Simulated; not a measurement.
# Hf4WF: one candidate of a structure search

Aim: relax a trial structure of Hf4WF and see where it ends.

Program: an electronic-structure code. Level of theory: DFT PBE, scalar-relativistic, plane waves, PAW. These are calculated values, not measurements.

1 further run of the same task is left out (set aside as unsound or not needed).

## (1) The system as given

The structure is cubic, space group F-43m (No. 216). The conventional cell has a = 7.651 Å, b = 7.651 Å, c = 7.651 Å, α = 90.00°, β = 90.00°, γ = 90.00°. W (site symmetry -43m) is surrounded by 12 Hf at 3.17 Å and 4 F at 3.31 Å. F (site symmetry -43m) is surrounded by 12 Hf at 3.17 Å and 4 W at 3.31 Å.

Coordinates:

```xyz
6
Lattice="0.0000 3.8256 3.8256 3.8256 0.0000 3.8256 3.8256 3.8256 0.0000" Properties=species:S:1:pos:R:3 pbc="T T T"
Hf    2.8716    4.7796    4.7796
Hf    2.8716    2.8716    2.8716
Hf    4.7796    2.8716    4.7796
Hf    4.7796    4.7796    2.8716
W     0.0000    0.0000    0.0000
F     5.7384    5.7384    5.7384
```

A structure generator made this guess: species swapped into a database cell of CeLuAl4 (F-43m, No. 216), with F on the Ce sites, W on the Lu sites and Hf on the Al sites. Its size is a rough estimate.

## (2) A first look at the guess

Contents of input.yaml:

```yaml
crystal:
  lattice:
    - [0.0, 3.82559491, 3.82559491]
    - [3.82559491, 0.0, 3.82559491]
    - [3.82559491, 3.82559491, 0.0]
  atoms:
    - { symbol: Hf, position: [0.87407401, 0.37530866, 0.37530866] }
    - { symbol: Hf, position: [0.37530866, 0.37530866, 0.37530866] }
    - { symbol: Hf, position: [0.37530866, 0.87407401, 0.37530866] }
    - { symbol: Hf, position: [0.37530866, 0.37530866, 0.87407401] }
    - { symbol: W, position: [0.0, 0.0, 0.0] }
    - { symbol: F, position: [0.75, 0.75, 0.75] }
basis:
  ecutwfc: 420
kpoints:
  mp_grid: { grid: [4, 4, 4] }
hamiltonian:
  xc: pbe
scf:
  occupations: { method: gaussian, width: 0.1 }
  lower_state_search: "off"
output:
  forces: true
  stress: true
  eigenvalues: true
```

Launch:

```console
dft run input.yaml --threads 1 --pin off --max-ram 2560MiB --backend cpu --events-out ev --progress --plain --runs-dir out
```

What it wrote (excerpt; [...] marks lines left out):

```text
Warning: RAYON_NUM_THREADS=1 ignored (pool sized by the plan → 1); use --threads N
[...]
Pseudopotentials: kind: paw
Pseudopotential: Hf, paw, valence charge 26, recommended cutoff 420 eV (normal), Hf.paw
Pseudopotential: W, paw, valence charge 14, recommended cutoff 420 eV (normal), W.paw
Pseudopotential: F, paw, valence charge 7, recommended cutoff 420 eV (normal), F.paw
Functional definition: PBE
[...]
Crystal: 6 atoms, lattice volume = 111.977 Å³
Basis set: ecut = 420 eV, 2133 PW (Γ), exchange–correlation on 80×80×80 points (8 copies of the dense FFT grid, shifted against one another)
Bands: 75, of which v1, the nominal top of the filled ones, is band 63 counted from 1 (62 counted from 0)
Symmetry: 24 space group operations
[...]
SCF converged after 9 iterations
Free energy (F): -74070.130320 eV
[...]
E sigma→0 (E₀):  -74070.108606 eV
Entropy (-TS):   -0.043429 eV (-7.238 meV/atom)
Fermi energy:    19.021007 eV
[...]
--- Forces (eV/Å), atoms counted from 1 ---
  atom   1  Hf    -1.15772613     1.15772613     1.15772613
  atom   2  Hf    -1.15772613    -1.15772613    -1.15772613
  atom   3  Hf     1.15772613    -1.15772613     1.15772613
  atom   4  Hf     1.15772613     1.15772613    -1.15772613
  atom   5  W     -0.00000000     0.00000000    -0.00000000
  atom   6  F      0.00000000    -0.00000000     0.00000000
[...]
--- Stress (GPa, compression-positive) ---
       13.088914       0.000000      -0.000000
        0.000000      13.088914      -0.000000
        0.000000      -0.000000      13.088914
  P = ⅓ Tr σ = 13.0889 GPa (130.889 kbar)
--- Band table (eV; the first three rows and the last of 8) ---
[...]
```

Wall time 12 s (1 thread of Arm Neoverse N1, shared host); peak memory 0.38 GiB.

Read-out: pressure 13.1 GPa, largest force 2.01 eV/Å, gap on this mesh none (metal). A cheap, loose relaxation comes first.

[end of part 1 of 3]
